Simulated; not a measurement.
# InP3: a P vacancy, part 2 of 3

Aim: put a P vacancy into a supercell of InP3 (R-3m host), relax it, and see where its spin, its levels and any extra charge sit.

DFT PBE, scalar-relativistic, plane waves, PAW. Earlier steps stand in the parts before.

**4. The neutral defect**

The input, input.yaml:

```yaml
crystal:
  lattice:
    - [7.449, 4.300682, 6.59]
    - [-7.449, 4.300682, 6.59]
    - [0.0, -8.601364, 6.59]
  atoms:
    - { symbol: In, position: [0.1329258411, 0.136878013, 0.1331568494] }
    - { symbol: In, position: [0.1507930094, 0.1338250028, 0.6276424211] }
    - { symbol: In, position: [0.1349742774, 0.6365271637, 0.1351892974] }
    - { symbol: In, position: [0.1367232088, 0.6356604636, 0.6358573397] }
    - { symbol: In, position: [0.6274688427, 0.1338312978, 0.1509993813] }
    - { symbol: In, position: [0.6434236161, 0.1371091691, 0.6435907942] }
    - { symbol: In, position: [0.6356858041, 0.6356414092, 0.1369038616] }
    - { symbol: In, position: [0.6382283622, 0.6332104808, 0.6383940852] }
    - { symbol: In, position: [0.3647785032, 0.3798673328, 0.3647069326], spin: 0.2 }
    - { symbol: In, position: [0.3611282819, 0.3619807494, 0.8642081072] }
    - { symbol: In, position: [0.3658541541, 0.8554841407, 0.3656283168], spin: 0.2 }
    - { symbol: In, position: [0.3619388074, 0.8661013406, 0.8647138309] }
    - { symbol: In, position: [0.8642101134, 0.3619360106, 0.3613356061] }
    - { symbol: In, position: [0.8617870806, 0.3622172824, 0.8619486432] }
    - { symbol: In, position: [0.8647309966, 0.8660785156, 0.3621475276] }
    - { symbol: In, position: [0.8612053347, 0.8621024054, 0.8613338913] }
    - { symbol: P, position: [0.3970751189, 0.1203557354, 0.8994854251] }
    - { symbol: P, position: [0.4015313351, 0.6195995988, 0.4018076887] }
    - { symbol: P, position: [0.3965827168, 0.6204529104, 0.8971409761] }
    - { symbol: P, position: [0.8993050693, 0.1203181803, 0.3972539474] }
    - { symbol: P, position: [0.8953360649, 0.119956304, 0.8955168278] }
    - { symbol: P, position: [0.896963854, 0.620413774, 0.3967583084] }
    - { symbol: P, position: [0.8964887956, 0.6205369093, 0.8966708306] }
    - { symbol: P, position: [0.3971326606, 0.3951518511, 0.1210119946] }
    - { symbol: P, position: [0.4008694304, 0.3957983679, 0.6224372971] }
    - { symbol: P, position: [0.3942827766, 0.8983477466, 0.1248294191] }
    - { symbol: P, position: [0.4019326299, 0.9065942949, 0.6136797589] }
    - { symbol: P, position: [0.896413197, 0.3977070904, 0.1197957864] }
    - { symbol: P, position: [0.9000455052, 0.3954363471, 0.6195867256] }
    - { symbol: P, position: [0.8942645065, 0.8975618525, 0.1188973023] }
    - { symbol: P, position: [0.9009950958, 0.899813791, 0.6185813931] }
    - { symbol: P, position: [0.1209392359, 0.3950565693, 0.3972741311] }
    - { symbol: P, position: [0.1196180974, 0.3977211247, 0.8966303292] }
    - { symbol: P, position: [0.1248107276, 0.8982789238, 0.3944234595] }
    - { symbol: P, position: [0.1187299667, 0.897565982, 0.8944578379] }
    - { symbol: P, position: [0.6223449453, 0.3957672304, 0.4011290762] }
    - { symbol: P, position: [0.6194096339, 0.3954628995, 0.9001451253] }
    - { symbol: P, position: [0.613514958, 0.906647506, 0.4022162052] }
    - { symbol: P, position: [0.6184425448, 0.8998172345, 0.9010345906] }
    - { symbol: P, position: [0.1011101656, 0.3791731873, 0.1013109169] }
    - { symbol: P, position: [0.1053413424, 0.3774912344, 0.6014887405] }
    - { symbol: P, position: [0.0998419318, 0.8789230696, 0.1000209909] }
    - { symbol: P, position: [0.1058441318, 0.8784312445, 0.5990398626] }
    - { symbol: P, position: [0.6013297282, 0.3775156972, 0.105433022] }
    - { symbol: P, position: [0.6054476912, 0.3793038875, 0.6056956481] }
    - { symbol: P, position: [0.5989050263, 0.8784255354, 0.1058794599] }
    - { symbol: P, position: [0.6045735232, 0.8743270837, 0.6048491163] }
    - { symbol: P, position: [0.3757625432, 0.1031032582, 0.1035688245] }
    - { symbol: P, position: [0.402960166, 0.1057477592, 0.5709849633], spin: 0.2 }
    - { symbol: P, position: [0.3774663366, 0.6013332159, 0.1024013824] }
    - { symbol: P, position: [0.3795556745, 0.6006963203, 0.6064347597] }
    - { symbol: P, position: [0.8751082724, 0.1016696237, 0.1017313408] }
    - { symbol: P, position: [0.8835055022, 0.1043752748, 0.6022959751] }
    - { symbol: P, position: [0.8775319372, 0.6024693596, 0.1015418457] }
    - { symbol: P, position: [0.8806440775, 0.6003853971, 0.601239024] }
    - { symbol: P, position: [0.1033849386, 0.1030143399, 0.3759579385] }
    - { symbol: P, position: [0.101546223, 0.1016707868, 0.8753136469] }
    - { symbol: P, position: [0.1022371356, 0.6012488496, 0.37764238] }
    - { symbol: P, position: [0.1013525741, 0.6024783113, 0.8777393565] }
    - { symbol: P, position: [0.5707664594, 0.1058300246, 0.4031532539], spin: 0.2 }
    - { symbol: P, position: [0.6021267191, 0.1043892569, 0.8836686823] }
    - { symbol: P, position: [0.6061804325, 0.6006474838, 0.3797666004] }
    - { symbol: P, position: [0.6010557094, 0.6004067354, 0.8808260094] }
magnetization:
  spin_polarized: true
basis:
  ecutwfc: 420
  fft_grid_basis: typed
kpoints:
  mp_grid: { grid: [3, 3, 3] }
hamiltonian:
  xc: pbe
  pseudopotentials: { kind: paw }
scf:
  occupations: { method: gaussian, width: 0.05 }
output:
  forces: true
  stress: false
  eigenvalues: true
  bader: true
  write_density: true
  volumetric_format: npy
  populations: true
```

Started as:

```
dft run input.yaml --threads 8 --pin off --max-ram 16384MiB --backend cpu --events-out ev --progress --plain --runs-dir out
```

The program printed:

```text
Warning: RAYON_NUM_THREADS=8 ignored (pool sized by the plan → 8); use --threads N
Engine: dft, x86_64-unknown-linux-gnu
Pseudopotentials: kind: paw
Pseudopotential: In, paw, valence charge 13, recommended cutoff 420 eV (normal), In.paw
Pseudopotential: P, paw, valence charge 5, recommended cutoff 420 eV (normal), P.paw
Functional definition: PBE
  parameter kappa = 0.804
  parameter beta = 0.06672455060314922
  exchange = pbe_x(kappa = kappa, mu = beta*pi^2/3)
  correlation = pbe_c(beta = beta)
Crystal: 63 atoms, lattice volume = 1266.695 Å³
Basis set: ecut = 420 eV, 24701 PW (Γ), exchange–correlation on 150×150×150 points (8 copies of the dense FFT grid, shifted against one another)
Bands: 285, of which v1, the nominal top of the filled ones, is band 222 counted from 1 (221 counted from 0)
Symmetry: 1 space group operations
Space group: P1 (ITA 1), of the structure as read, at distance tolerance 1.1e-4 Å
Magnetic group: BNS 1.1 (UNI 1), of the structure as read, at distance tolerance 1.1e-4 Å
k-points: 14 of 27 (time reversal used)
Non-local potential: In, projectors of the file, l = 0: 2, l = 1: 2, l = 2: 2, l = 3: 2
Non-local potential: P, projectors of the file, l = 0: 2, l = 1: 2, l = 2: 2
PAW form: soft (Blöchl's): semilocal exchange-correlation on the pseudo side does not see the compensation charge
PAW one-centre angular grid: In, 590 points (default); XC on 64 Gauss nodes
PAW one-centre angular grid: P, 110 points (default); XC on 64 Gauss nodes
Initial density: superposition of atomic densities (chi_scale 0.1, normalization cell)
Starting moments: Σ|m| = 0.8 μB on 4 of 63 sites
Initial wavefunctions: pseudopotential atomic-orbital guess
Functional: x = pbe(κ = 0.804, μ = 0.2195149727645171), c = pbe(β = 0.06672455060314922)
SCF iter   1: F=—  HF=-125092.028880 eV  |F-HF|=—  |Δ(HF+E_count)|=         —  Δρ=1.88e-2 (↑1.88e-2 ↓1.87e-2)  dr2=2.34e1  dr2_m=5.38e-2  M=0.039 μB ∫|m|=0.153 μB  β_m=0.30  ethr=3.10e-3  ⟨swp⟩=8.4  Hψ=38748  notcnv=0  defer=533
preconditioner: auto → Kerker (q_TF=auto, 2.290 Å⁻¹)  [metal: Δε(μ)=0.031 eV  Ē_g=11.239 eV  σ=0.050 eV  W_gap=0.34  n_scr=256 (ndim 8)  ℏωp=22.0 eV  f_vac=0.000  D(μ)=5.21/eV (n_scr^D=18)]
spin=Collinear: Kerker preconditioning applied to the charge; magnetization (m = ρ↑ − ρ↓) channel mixes plain (no charge-response kernel on spin).
SCF iter   2: F=—  HF=-125089.257834 eV  |F-HF|=—  |Δ(HF+E_count)|=    2.77e0  Δρ=1.44e-2 (↑1.44e-2 ↓1.44e-2)  dr2=1.37e1  dr2_m=2.74e-2  M=0.021 μB ∫|m|=0.122 μB  β_m=0.30  ethr=3.10e-3  ⟨swp⟩=1.1  Hψ=9186  notcnv=0  defer=928
preconditioner: auto → Resta (q_TF=auto, 2.290 Å⁻¹)  ε∞=4.7  [insulator: Δε(μ)=0.063 eV  Ē_g=11.361 eV  σ=0.050 eV  W_gap=0.63  n_scr=256 (ndim 8)  ℏωp=22.0 eV  f_vac=0.000  D(μ)=3.41/eV (n_scr^D=6)  ε∞_Penn≈4.7]
spin=Collinear: Resta preconditioning applied to the charge; magnetization (m = ρ↑ − ρ↓) channel mixes plain (no charge-response kernel on spin).
[... 6 lines left out ...]
spin-set hold released at iteration 7 (site moments contracting): the magnetisation degrees of freedom join the quasi-Newton model from the next iteration; the mixer history was flushed
[... 5 lines left out ...]
SCF iter  13: F=—  HF=-125086.261443 eV  |F-HF|=—  |Δ(HF+E_count)|=   3.32e-7  Δρ=1.25e-6 (↑1.25e-6 ↓9.21e-7)  dr2=2.31e-7  dr2_m=3.21e-9  M=-0.000 μB ∫|m|=0.000 μB  β_m=0.82  ethr=1.45e-10  ⟨swp⟩=3.0  Hψ=13357  notcnv=0  defer=1600
SCF iter  14: F=—  HF=-125086.261443 eV  |F-HF|=—  |Δ(HF+E_count)|=   7.57e-9  Δρ=4.58e-7 (↑4.36e-7 ↓4.58e-7)  dr2=1.10e-8  dr2_m=1.31e-9  M=-0.000 μB ∫|m|=0.000 μB  β_m=0.91  ethr=2.26e-11  ⟨swp⟩=15.1  Hψ=45952  notcnv=0
SCF iter  15: F=-125086.261443 eV  HF=-125086.261443 eV  |F-HF|=1.62e-9  |Δ(HF+E_count)|=   1.21e-8  Δρ=1.57e-7 (↑1.29e-7 ↓1.57e-7)  dr2=3.21e-9  dr2_m=7.53e-11  M=-0.000 μB ∫|m|=0.000 μB  ethr=2.49e-12  ⟨swp⟩=3.0  Hψ=17570  notcnv=0
SCF 1 converged in 15 iterations: F = -125086.261443 eV  dr2 = 3.21e-9
[... 112 lines left out ...]
    16      P      4.9723     0.0000
    17      P      4.9636     0.0000
    18      P      4.9783     0.0000
    19      P      4.9723     0.0000
    20      P      4.9816     0.0000
    21      P      4.9784     0.0000
    22      P      4.9826    -0.0000
    23      P      4.9719     0.0000
    24      P      4.9647     0.0000
    25      P      4.9806     0.0000
    26      P      4.9503     0.0000
    27      P      4.9823    -0.0000
    28      P      4.9771     0.0000
    29      P      4.9831     0.0000
    30      P      4.9705     0.0000
    31      P      4.9721     0.0000
    32      P      4.9823    -0.0000
    33      P      4.9809     0.0000
    34      P      4.9830     0.0000
    35      P      4.9647     0.0000
    36      P      4.9772     0.0000
    37      P      4.9502     0.0000
    38      P      4.9706     0.0000
    39      P      4.9855    -0.0000
    40      P      4.9852     0.0000
    41      P      4.9764     0.0000
    42      P      4.9812     0.0000
    43      P      4.9852     0.0000
    44      P      4.9860    -0.0000
    45      P      4.9813     0.0000
    46      P      4.9853    -0.0000
    47      P      4.9816    -0.0000
    48      P      5.0389    -0.0000
    49      P      4.9890     0.0000
    50      P      4.9932    -0.0000
    51      P      4.9834     0.0000
    52      P      4.9908    -0.0000
    53      P      4.9841    -0.0000
    54      P      4.9850     0.0000
    55      P      4.9815    -0.0000
    56      P      4.9834     0.0000
    57      P      4.9889     0.0000
    58      P      4.9841    -0.0000
    59      P      5.0389    -0.0000
    60      P      4.9908    -0.0000
    61      P      4.9933    -0.0000
    62      P      4.9851     0.0000
  spilling = 0.007108 (of n_electrons = 443.000000)
--- Bader charges: 63 sites ---
  site symbol  charge [e]  shift [e]    m [muB]
     0     In      0.8976     0.0014     0.0000
     1     In      0.8744     0.0007     0.0000
     2     In      0.8972     0.0014     0.0000
     3     In      0.9020     0.0014     0.0000
     4     In      0.8743     0.0007     0.0000
     5     In      0.8999     0.0016     0.0000
     6     In      0.9021     0.0014     0.0000
     7     In      0.9070     0.0015     0.0000
     8     In      0.8687     0.0011     0.0000
     9     In      0.8950     0.0015     0.0000
    10     In      0.8788     0.0017     0.0000
    11     In      0.9002     0.0009     0.0000
    12     In      0.8952     0.0015     0.0000
    13     In      0.8988     0.0014     0.0000
    14     In      0.9003     0.0009     0.0000
    15     In      0.8989     0.0014     0.0000
    16      P     -0.3037     0.0005     0.0000
    17      P     -0.3469     0.0015     0.0000
    18      P     -0.2933     0.0004     0.0000
    19      P     -0.3038     0.0005     0.0000
    20      P     -0.2954     0.0004     0.0000
    21      P     -0.2933     0.0004     0.0000
    22      P     -0.3026     0.0005     0.0000
    23      P     -0.2935     0.0007     0.0000
    24      P     -0.2939     0.0006     0.0000
    25      P     -0.3057     0.0007     0.0000
    26      P     -0.3033     0.0004     0.0000
    27      P     -0.3026     0.0005     0.0000
    28      P     -0.2915     0.0003     0.0000
    29      P     -0.3029     0.0005     0.0000
    30      P     -0.2980     0.0006     0.0000
    31      P     -0.2936     0.0007     0.0000
    32      P     -0.3026     0.0005     0.0000
    33      P     -0.3058     0.0007     0.0000
    34      P     -0.3030     0.0005     0.0000
    35      P     -0.2942     0.0006     0.0000
    36      P     -0.2914     0.0003     0.0000
    37      P     -0.3037     0.0004     0.0000
    38      P     -0.2979     0.0006     0.0000
    39      P     -0.3044     0.0005     0.0000
    40      P     -0.2997     0.0003     0.0000
    41      P     -0.2929     0.0004     0.0000
    42      P     -0.3067     0.0006     0.0000
    43      P     -0.2998     0.0003     0.0000
    44      P     -0.3058     0.0002     0.0000
    45      P     -0.3069     0.0006     0.0000
    46      P     -0.3039     0.0003     0.0000
    47      P     -0.3139     0.0003     0.0000
    48      P     -0.3454     0.0001     0.0000
    49      P     -0.3115     0.0004     0.0000
    50      P     -0.3055     0.0003     0.0000
    51      P     -0.2954     0.0003     0.0000
    52      P     -0.2905     0.0003     0.0000
    53      P     -0.3036     0.0005     0.0000
    54      P     -0.3079     0.0005     0.0000
    55      P     -0.3139     0.0003     0.0000
    56      P     -0.2954     0.0003     0.0000
    57      P     -0.3114     0.0004     0.0000
    58      P     -0.3036     0.0005     0.0000
    59      P     -0.3455     0.0001     0.0000
    60      P     -0.2905     0.0003     0.0000
    61      P     -0.3059     0.0003     0.0000
    62      P     -0.3078     0.0005     0.0000
  estimated error of the sums over rays = 4.5e-4 e
```

Wall time 8.9 min (8 threads of Intel Xeon Platinum 8259CL at 2.50GHz (Skylake/Cascade Lake), shared host); peak memory 14 GiB.

Density of the defect cell less that of the perfect one in a lattice plane of the grid's cell (edges 10.84 and 10.84 Å, at 0.134 of the third edge), which holds In and P.

Ten even steps from ' ' (-2.89 e/Å³) to '@' (3.09 e/Å³):
```
================================================
================================================
================================================
================================================
================================================
======--======================++**++============
====::  ****================--==##++============
======++@@##======++==++++==--::================
======++++++==========++++======================
======================++++++++==================
==================--====++++++==================
================--====--========================
================------======++==================
================================================
================================================
==========================++**%%++==============
====++==::================++####::--============
====****++====================..  --============
======++========================================
================================================
```
Columns run along the first of these edges and rows up along the second, over one cell in 24 and 20 even steps from the bottom left corner. Atoms in the plane (fractional): In at (0.13, 0.13), In at (0.15, 0.63), In at (0.63, 0.15), In at (0.64, 0.64), P at (0.40, 0.90), P at (0.90, 0.40).

**5. Energy-resolved densities of the defect cell**

Edit input.yaml of step 4 so:

```diff
@@ -14,5 +14,5 @@
     - { symbol: In, position: [0.6382283622, 0.6332104808, 0.6383940852] }
-    - { symbol: In, position: [0.3647785032, 0.3798673328, 0.3647069326], spin: 0.2 }
+    - { symbol: In, position: [0.3647785032, 0.3798673328, 0.3647069326] }
     - { symbol: In, position: [0.3611282819, 0.3619807494, 0.8642081072] }
-    - { symbol: In, position: [0.3658541541, 0.8554841407, 0.3656283168], spin: 0.2 }
+    - { symbol: In, position: [0.3658541541, 0.8554841407, 0.3656283168] }
     - { symbol: In, position: [0.3619388074, 0.8661013406, 0.8647138309] }
@@ -54,3 +54,3 @@
     - { symbol: P, position: [0.3757625432, 0.1031032582, 0.1035688245] }
-    - { symbol: P, position: [0.402960166, 0.1057477592, 0.5709849633], spin: 0.2 }
+    - { symbol: P, position: [0.402960166, 0.1057477592, 0.5709849633] }
     - { symbol: P, position: [0.3774663366, 0.6013332159, 0.1024013824] }
@@ -65,3 +65,3 @@
     - { symbol: P, position: [0.1013525741, 0.6024783113, 0.8777393565] }
-    - { symbol: P, position: [0.5707664594, 0.1058300246, 0.4031532539], spin: 0.2 }
+    - { symbol: P, position: [0.5707664594, 0.1058300246, 0.4031532539] }
     - { symbol: P, position: [0.6021267191, 0.1043892569, 0.8836686823] }
@@ -81,2 +81,3 @@
   occupations: { method: gaussian, width: 0.05 }
+  n_extra_bands: 23
 output:
@@ -85,5 +86,20 @@
   eigenvalues: true
-  bader: true
-  write_density: true
+  bader: false
+  write_density: false
   volumetric_format: npy
   populations: true
+  band_densities:
+    - { e_range: [-0.25, 0.25] }
+    - { e_range: [-1.2, 0.0] }
+    - { e_range: [0.0, 1.2] }
+  dos:
+    e_range: [-30, 8]
+    de: 0.02
+    method: { smearing: { sigma: 0.03, scheme: gaussian } }
+    projected: { site_lists: { In: [In], P: [P] } }
+checkpoint:
+  read: start.run
+  write: ck
+  compress: false
+  write_wavefunctions: false
+  write_every: 100000
```

Started as:

```
dft run input.yaml --threads 8 --pin off --max-ram 16384MiB --backend cpu --events-out ev --progress --plain --runs-dir out
```

The program printed, cut to the lines that bear on the results:

```text
Warning: checkpoint.read: spin seed differs: saved 4fef60157dbd…, current 4c33a39904eb…; the loaded state replaces the seed-built initial guess (but the starting_ns of a DFT+U solve that opens without the state's occupation matrices), so the run may converge into the producing seed's [...]
Warning: RAYON_NUM_THREADS=8 ignored (pool sized by the plan → 8); use --threads N
scf.n_extra_bands = 23 over 222 filled bands (N_el = 443.0): the run solves 245 bands
[...]
[... 2 set-up lines as earlier in the session ...]
[...]
    55      P      4.9815    -0.0000
    56      P      4.9834     0.0000
    57      P      4.9889     0.0000
    58      P      4.9841    -0.0000
    59      P      5.0389    -0.0000
    60      P      4.9908    -0.0000
    61      P      4.9933    -0.0000
    62      P      4.9851     0.0000
  spilling = 0.007108 (of n_electrons = 443.000000)
--- Band densities, each state counted as filled ---
  window                                       electrons  max residual (eV)  cut levels
  e_range: [-0.25, 0.25]             0.740741 + 0.740741             1.3e-6           0
  e_range: [-1.2, 0]               15.444444 + 15.444444             3.4e-6           0
  e_range: [0, 1.2]                  6.000000 + 6.000000             1.4e-6           0
```

Wall time 8.2 min (8 threads of Intel Xeon Platinum 8259CL at 2.50GHz (Skylake/Cascade Lake), shared host); peak memory 13 GiB.

A state near the Fermi level.

- The state is spread through the supercell, as for a shallow or band-like state: about 10 % lies on the atoms within 3.2 Å of the site, which are 10 % of all atoms.
- Its character is P 3p (75 %), In 5s (10 %) and In 5p (10 %).
- The perfect supercell's gap is 0.0 eV at this level.

(Continued in part 3 of 3.)
